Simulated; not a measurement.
**LaTl: a relaxation**

Aim: a sound relaxation of LaTl. The structure is shown as the input types it.

Method: DFT, r2SCAN, PAW with the program's default frozen-core files, scalar-relativistic; relaxation of cell and atoms.

## 1. Starting point

The structure is cubic, space group Pm-3m (No. 221). The conventional cell has a = 3.936 Å, b = 3.936 Å, c = 3.936 Å, α = 90.00°, β = 90.00°, γ = 90.00°. La (site symmetry m-3m) is surrounded by 8 Tl at 3.41 Å. Tl (site symmetry m-3m) is surrounded by 8 La at 3.41 Å.

Structure file:

```cif
data_structure
_symmetry_space_group_name_H-M 'Pm-3m'
_symmetry_Int_Tables_number 221
_cell_length_a 3.9360
_cell_length_b 3.9360
_cell_length_c 3.9360
_cell_angle_alpha 90.000
_cell_angle_beta 90.000
_cell_angle_gamma 90.000
_cell_volume 60.98
loop_
_atom_site_label
_atom_site_type_symbol
_atom_site_symmetry_multiplicity
_atom_site_Wyckoff_symbol
_atom_site_fract_x
_atom_site_fract_y
_atom_site_fract_z
_atom_site_occupancy
La1 La 1 a 0.00000 0.00000 0.00000 1
Tl1 Tl 1 b 0.50000 0.50000 0.50000 1
```

## 2. The calculation

input.yaml

```yaml
crystal:
  lattice:
    - [3.936, 0.0, 0.0]
    - [0.0, 3.936, 0.0]
    - [0.0, 0.0, 3.936]
  atoms:
    - { symbol: La, position: [0.0, 0.0, 0.0] }
    - { symbol: Tl, position: [0.5, 0.5, 0.5] }
kpoints:
  mp_grid: { grid: [10, 10, 10] }
scf:
  occupations: { method: fermi_dirac, width: 0.1 }
  max_iter: 100
hamiltonian:
  xc: r2scan
  pseudopotentials: { kind: paw }
relax:
  f_tol: 0.002
  max_steps: 80
  cell: {}
output:
  forces: true
  stress: true
magnetization:
  spin_polarized: true
  initial_magnetization: 15
```

Run with:

```bash
$ dft run input.yaml --threads 1 --pin off --max-ram 3072MiB --backend cpu --events-out ev --progress --plain --runs-dir out
```

The log of the run (excerpt; [...] marks lines left out):

```text
Warning: where an SCF of this run starts from atoms to list the orders of its open shells, La (site 0, from 0) starts with 0.13 μB on its 4f shell and 0.87 μB on its 5d shell, in the place of the 7.50 μB that the deck gives it: its open shells can hold no more by Hund's first rule. To [...]
Pseudopotentials: kind: paw
Pseudopotential: La, paw, valence charge 11, recommended cutoff 500 eV (meta_gga), La.paw
Pseudopotential: Tl, paw, valence charge 13, recommended cutoff 500 eV (meta_gga), Tl.paw
Functional definition: r2SCAN
[...]
Crystal: 2 atoms, lattice volume = 60.977 Å³
Basis set: ecut = 500 eV, 1551 PW (Γ), exchange–correlation on 120×120×120 points (64 copies of the dense FFT grid, shifted against one another)
Bands: 24, of which v1, the nominal top of the filled ones, is band 12 counted from 1 (11 counted from 0)
Symmetry: 48 space group operations
Space group: Pm-3m (ITA 221), of the structure as read, at distance tolerance 3.9e-5 Å
Magnetic group: BNS 221.92 (UNI 1594), of the structure as read, at distance tolerance 3.9e-5 Å
k-points: 56 of 1000
[...]
Starting moments: Σ|m| = 15 μB on 2 of 2 sites
[...]
SCF iter   1: F=—  HF=-17649.058175 eV  |F-HF|=—  |Δ(HF+E_count)|=         —  Δρ=4.09e-1 (↑4.09e-1 ↓3.19e-1)  dr2=2.97e2  dr2_τ=2.00e0  dr2_m=3.88e1  M=15.000 μB ∫|m|=15.000 μB  β_m=0.30  ethr=3.10e-3  ⟨swp⟩=5.8  Hψ=10710  notcnv=0
[...]
spin=Collinear: Kerker preconditioning applied to the charge; magnetization (m = ρ↑ − ρ↓) channel mixes plain (no charge-response kernel on spin).
[...]
WARN: the starting moments were not kept: the SCF closed with an absolute magnetisation of 2.2e-5 μB, where they sum to 15 μB in size (2 sites). That is at most 0.1 of that sum. Measured as dr2_m measures the in/out step, that magnetisation stands 4.9e-11 eV from none, at or under the [...]
SCF converged after 7 iterations
Stability not checked: this state was not tested for a lower state beside it, because the mixer in use, unlike msr1, does not test its closes by its own steps (another_mixer; see scf.mixing.algorithm and scf.lower_state_search)
Magnetization: -0.0000 μB (12.0000 up, 12.0000 down)
Absolute magnetization: 0.0000 μB (∫|ρ↑−ρ↓|, with the PAW one-centre terms)
Spin contamination: 0.0000 ħ² per cell (⟨S²⟩ above its minimum at these occupations)
Per-site moments (μB) at R_I (Å): [(-9.416625676875601e-6, 1.4210648029388253), (1.6991171748187124e-6, 1.4210648029388253)]
Free energy (F): -17724.363140 eV
[...]
E sigma→0 (E₀):  -17724.340425 eV
Entropy (-TS):   -0.045428 eV (-22.714 meV/atom)
Fermi energy:    11.487253 eV
[...]
--- Forces (eV/Å), atoms counted from 1 ---
  atom   1  La     0.00000000     0.00000000    -0.00000000
  atom   2  Tl    -0.00000000    -0.00000000    -0.00000000
[...]
--- Stress (GPa, compression-positive) ---
       -0.028727      -0.000000      -0.000000
       -0.000000      -0.028727      -0.000000
       -0.000000      -0.000000      -0.028727
  P = ⅓ Tr σ = -0.0287 GPa (-0.287 kbar)
--- Relaxed structure (3 steps of the walk, 3 accepted, 1 SCFs on fresh bases) ---
  F+E_penalty+E_count = -17724.36313956 eV   max|allowed force component| = 3.632e-30 eV/Å   (the final SCF, on the basis selected at the relaxed cell)
  cell:  # Å, volume = 62.9474 Å³
    - [3.977949801273373, -2.5679065925163148e-34, 3.851859888774472e-34]
    - [-2.5679065925163143e-34, 3.977949801273373, -6.419766481290786e-35]
    - [6.419766481290786e-34, -6.419766481290786e-35, 3.977949801273373]
  atoms:
    - { symbol: La, position: [-3.2620764640621777e-35, -4.077595580090006e-36, 1.019398895022038e-36] }
    - { symbol: Tl, position: [0.5, 0.5, 0.5] }
```

Run time: 100 s. Hardware: 1 thread of Arm Neoverse V2, shared host; peak memory 0.59 GiB.

## 3. A second look at the input

The run converged and reported no error, with warnings (given moment on shells, seeded moment not kept). Its log warns: «where an SCF of this run starts from atoms to list the orders of its open shells, La (site 0, from 0) starts with 0.13 μB on its 4f shell and 0.87 μB on its 5d shell ...»

The suspect setting: magnetization.spin_polarized is true; magnetization.initial_magnetization is 15. What could go wrong: unrealistic starting moment. The run ends with a total moment of 0.00 μB. The run converged, but that does not make its result sound.

The test: delete magnetization.spin_polarized and magnetization.initial_magnetization (the default then holds).

## 4. Second run, to compare

Besides the cure, the input differs in scf.max_iter, output requests.

Changes to input.yaml since step 2:

```diff
@@ -12,3 +12,2 @@
   occupations: { method: fermi_dirac, width: 0.1 }
-  max_iter: 100
 hamiltonian:
@@ -23,4 +22,5 @@
   stress: true
-magnetization:
-  spin_polarized: true
-  initial_magnetization: 15
+  write_density: true
+  write_potential: true
+  elf: true
+  volumetric_format: npy
```

Run with:

```bash
$ dft run input.yaml --threads 1 --pin off --max-ram 3072MiB --backend cpu --events-out ev --progress --plain --runs-dir out
```

From the output:

```text
[...]
Basis set: ecut = 500 eV, 1551 PW (Γ), exchange–correlation on 120×120×120 points (64 copies of the dense FFT grid, shifted against one another)
[...]
k-points: 56 of 1000
[...]
SCF iter   1: F=—  HF=-17724.297005 eV  |F-HF|=—  |Δ(HF+E_count)|=         —  Δρ=8.85e-3  dr2=7.35e-2  dr2_τ=1.68e-2  ethr=1.77e-3  ⟨swp⟩=4.1  Hψ=3974  notcnv=0
preconditioner: auto → Kerker (q_TF=auto, 2.336 Å⁻¹)  [metal: Δε(μ)=0.034 eV  Ē_g=12.689 eV  σ=0.100 eV  W_gap=0.08  n_scr=18 (ndim 8)  ℏωp=22.3 eV  f_vac=0.000  D(μ)=1.26/eV (n_scr^D=6)]
SCF iter   2: F=—  HF=-17724.356519 eV  |F-HF|=—  |Δ(HF+E_count)|=   5.95e-2  Δρ=4.44e-3  dr2=2.57e-2  dr2_τ=7.42e-4  ethr=3.06e-4  ⟨swp⟩=2.8  Hψ=2216  notcnv=0
[...]
relax step   1: F+E_penalty+E_count = -17724.35301241 eV  Δ(F+E_penalty+E_count) = +0.000e0 eV  max|allowed force component| = 2.620e-29 eV/Å  Δτ_max = 0.0000 Å  P = +1.726 GPa  Ω = 60.977 Å³  (7 SCF iters, dr2 threshold 1.00e-7 eV, accepted)
[...]
Basis set: ecut = 500 eV, 1575 PW (Γ), exchange–correlation on 120×120×120 points (64 copies of the dense FFT grid, shifted against one another)
[...]
relax step   2: F+E_penalty+E_count = -17724.36176563 eV  Δ(F+E_penalty+E_count) = -8.753e-3 eV  max|allowed force component| = 4.306e-30 eV/Å  Δτ_max = 0.0000 Å  P = -0.528 GPa  Ω = 63.577 Å³  energy of the carried Pulay correction = -2.670e-4 eV  (6 SCF iter
[...]
relax step   3: F+E_penalty+E_count = -17724.36293367 eV  Δ(F+E_penalty+E_count) = -1.168e-3 eV  max|allowed force component| = 3.164e-30 eV/Å  Δτ_max = 0.0000 Å  P = -0.030 GPa  Ω = 62.948 Å³  energy of the carried Pulay correction = -2.034e-4 eV  (5 SCF iter
[...]
SCF iter   4: F=—  HF=-17724.363139 eV  |F-HF|=—  |Δ(HF+E_count)|=   2.80e-9  Δρ=4.32e-7  dr2=9.83e-11  dr2_τ=1.36e-11  ethr=6.42e-12  ⟨swp⟩=2.0  Hψ=1581  notcnv=0
SCF iter   5: F=-17724.363139 eV  HF=-17724.363139 eV  |F-HF|=1.09e-11  |Δ(HF+E_count)|=  3.27e-10  Δρ=1.36e-7  dr2=9.59e-12  dr2_τ=6.22e-13  ethr=1.00e-12  ⟨swp⟩=6.2  Hψ=4297  notcnv=0
[...]
relax step   4: F+E_penalty+E_count = -17724.36313947 eV  Δ(F+E_penalty+E_count) = -2.058e-4 eV  max|allowed force component| = 1.473e-29 eV/Å  Δτ_max = 0.0000 Å  P = -0.029 GPa  Ω = 62.948 Å³  stress off target by 2.90e-2 GPa  SCF on the basis re-selected at 
[...]
SCF converged after 5 iterations
Free energy (F): -17724.363139 eV
[...]
E sigma→0 (E₀):  -17724.340425 eV
[...]
Fermi energy:    11.487182 eV
[...]
  P = ⅓ Tr σ = -0.0290 GPa (-0.290 kbar)
[...]
--- Relaxed structure (3 steps of the walk, 3 accepted, 1 SCFs on fresh bases) ---
[...]
```

Run time: 27 s. Hardware: 1 thread of Arm Neoverse V2, shared host; peak memory 0.51 GiB.

Density in a lattice plane of the grid's cell (edges 3.98 and 3.98 Å, at 0.500 of the third edge), which holds Tl.

Ten even steps from ' ' (0.06 e/Å³) to '@' (9.20 e/Å³):
```
                                                
                                                
                                                
                                                
                                                
                    ..........                  
                ....::::--::::....              
                ..::==++++++==::..              
              ..::==++##%%##++==::..            
              ..::==**%%@@%%**==::..            
              ..::==++##%%##++==::..            
                ..::==++++++==::..              
                ....::::--::::....              
                    ..........                  
                                                
                                                
                                                
                                                
                                                
                                                
```
Columns run along the first of these edges and rows up along the second, over one cell in 24 and 20 even steps from the bottom left corner. Atoms in the plane (fractional): Tl at (0.50, 0.50).

ELF in the same plane.

Ten even steps from ' ' (0.01) to '@' (0.41):
```
::::::--==++##%%@@@@@@@@@@@@@@@@@@%%##++==--::::
::::--==++**##%%@@@@@@@@@@@@@@@@@@%%##**++==--::
----==++**##%%@@@@%%%%%%%%%%%%%%@@@@%%##**++==--
++++****##%%@@@@%%%%##########%%%%@@@@%%##****++
**####%%%%@@@@%%%%%%%%%%%%%%%%%%%%%%@@@@%%%%####
%%%%%%%%@@%%%%%%%%@@@@@@@@@@@@@@%%%%%%%%@@%%%%%%
@@@@@@@@%%%%%%%%@@%%##++++++##%%@@%%%%%%%%@@@@@@
@@@@@@@@%%%%%%@@%%++--..  ..--++%%@@%%%%%%@@@@@@
@@@@@@%%%%##%%@@##--          --##@@%%##%%%%@@@@
@@@@@@%%%%##%%@@**::          ::**@@%%##%%%%@@@@
@@@@@@%%%%##%%@@##--          --##@@%%##%%%%@@@@
@@@@@@@@%%%%%%@@%%++--..  ..--++%%@@%%%%%%@@@@@@
@@@@@@@@%%%%%%%%@@%%##++++++##%%@@%%%%%%%%@@@@@@
%%%%%%%%@@%%%%%%%%@@@@@@@@@@@@@@%%%%%%%%@@%%%%%%
**####%%%%@@@@%%%%%%%%%%%%%%%%%%%%%%@@@@%%%%####
++++****##%%@@@@%%%%##########%%%%@@@@%%##****++
----==++**##%%@@@@%%%%%%%%%%%%%%@@@@%%##**++==--
::::--==++**##%%@@@@@@@@@@@@@@@@@@%%##**++==--::
::::::--==++##%%@@@@@@@@@@@@@@@@@@%%##++==--::::
::::::--==++**%%@@@@@@@@@@@@@@@@@@%%**++==--::::
```
Columns run along the first of these edges and rows up along the second, over one cell in 24 and 20 even steps from the bottom left corner. Atoms in the plane (fractional): Tl at (0.50, 0.50).

Both are smooth fields of the valence electrons: close to the nuclei they are not physical.

```csv
run,ending,energy change,pressure (GPa),gap (eV),force (eV/Å),cycles,time
first try,converged,0.0 meV/atom,0.0,0.00,0.00,52,100 s
second try,converged,0,0.0,0.00,0.00,23,27 s
```

## 5. Results

| quantity | value |
| --- | --- |
| first try | converged |
| setting under test | spin_polarized true, initial_magnetization 15 |
| second try | converged |
| energy (zero set by the potentials) | -17724.3631 eV |
| pressure | -0.03 GPa |
| gap on the mesh | none (metal on this mesh) |
| largest force | 0.000 eV/Å |

Both runs end at the same energy: the doubtful setting did not spoil the result here, but it cost 52 cycles against 23.
